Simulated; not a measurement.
Set up this calculation, as the native input.

```yaml
Task: density of states
Functional: PBEsol
Potentials_or_basis: built-in PAW
Cutoff: "420 eV (not typed: the program's choice for these potentials)"
k_mesh: 6 × 6 × 6
Occupations: fermi-dirac, width 0.05 eV
Spin: no spin polarisation
```

InSnTe2:

```
Te Sn In
1.0
     2.23243    1.28889    7.22834
    -2.23243    1.28889    7.22834
     0.00000   -2.57779    7.22834
Te Sn In
2 1 1
Direct
  0.25088 0.25088 0.25088
  0.74912 0.74912 0.74912
  0.50000 0.50000 0.50000
  0.00000 0.00000 0.00000
```

The cell comes from a database or a generator and needn't be the stable form of this composition.

One way to write it, as run:

input.yaml

```yaml
crystal:
  lattice:
    - [2.2324307581, 1.2888944991, 7.2283403841]
    - [-2.2324307581, 1.2888944991, 7.2283403841]
    - [0.0, -2.5777889983, 7.2283403841]
  atoms:
    - { symbol: Te, position: [0.25087721, 0.25087721, 0.25087721] }
    - { symbol: Te, position: [0.74912279, 0.74912279, 0.74912279] }
    - { symbol: Sn, position: [0.5, 0.5, 0.5] }
    - { symbol: In, position: [0.0, 0.0, 0.0] }
hamiltonian:
  xc: pbesol
  pseudopotentials: { kind: paw }
kpoints:
  mp_grid: { grid: [6, 6, 6] }
scf:
  occupations: { method: fermi_dirac, width: 0.05 }
  n_extra_bands: 10
output:
  forces: true
  stress: true
  eigenvalues: true
  dos: { projected: false, de: 0.05, nscf_kmesh: { grid: [9, 9, 9] } }
```

Potentials or basis: built-in PAW.

Run with:

```console
$ dft run input.yaml --threads 2 --pin off --max-ram 5632MiB --backend cpu --events-out ev --progress --plain --runs-dir out
```

It gave:

| Property | Result |
| --- | --- |
| Pressure | -1.5 GPa |
| Largest force | 0.045 eV/Å |
| Band gap on the k mesh | none (metal or under the smearing width) |
| Density of states at the Fermi level | 2.16 states/eV per cell |

Caveat: the PAW data sets come from PBE, with cores solved anew for the run's functional, which leaves a small shift of forces and pressure; the density of states is complete only up to the lowest level of the last band computed.

Run time: 13 s on 2 threads of Arm Neoverse V1, with other jobs on the host, peak memory 0.5 GiB.
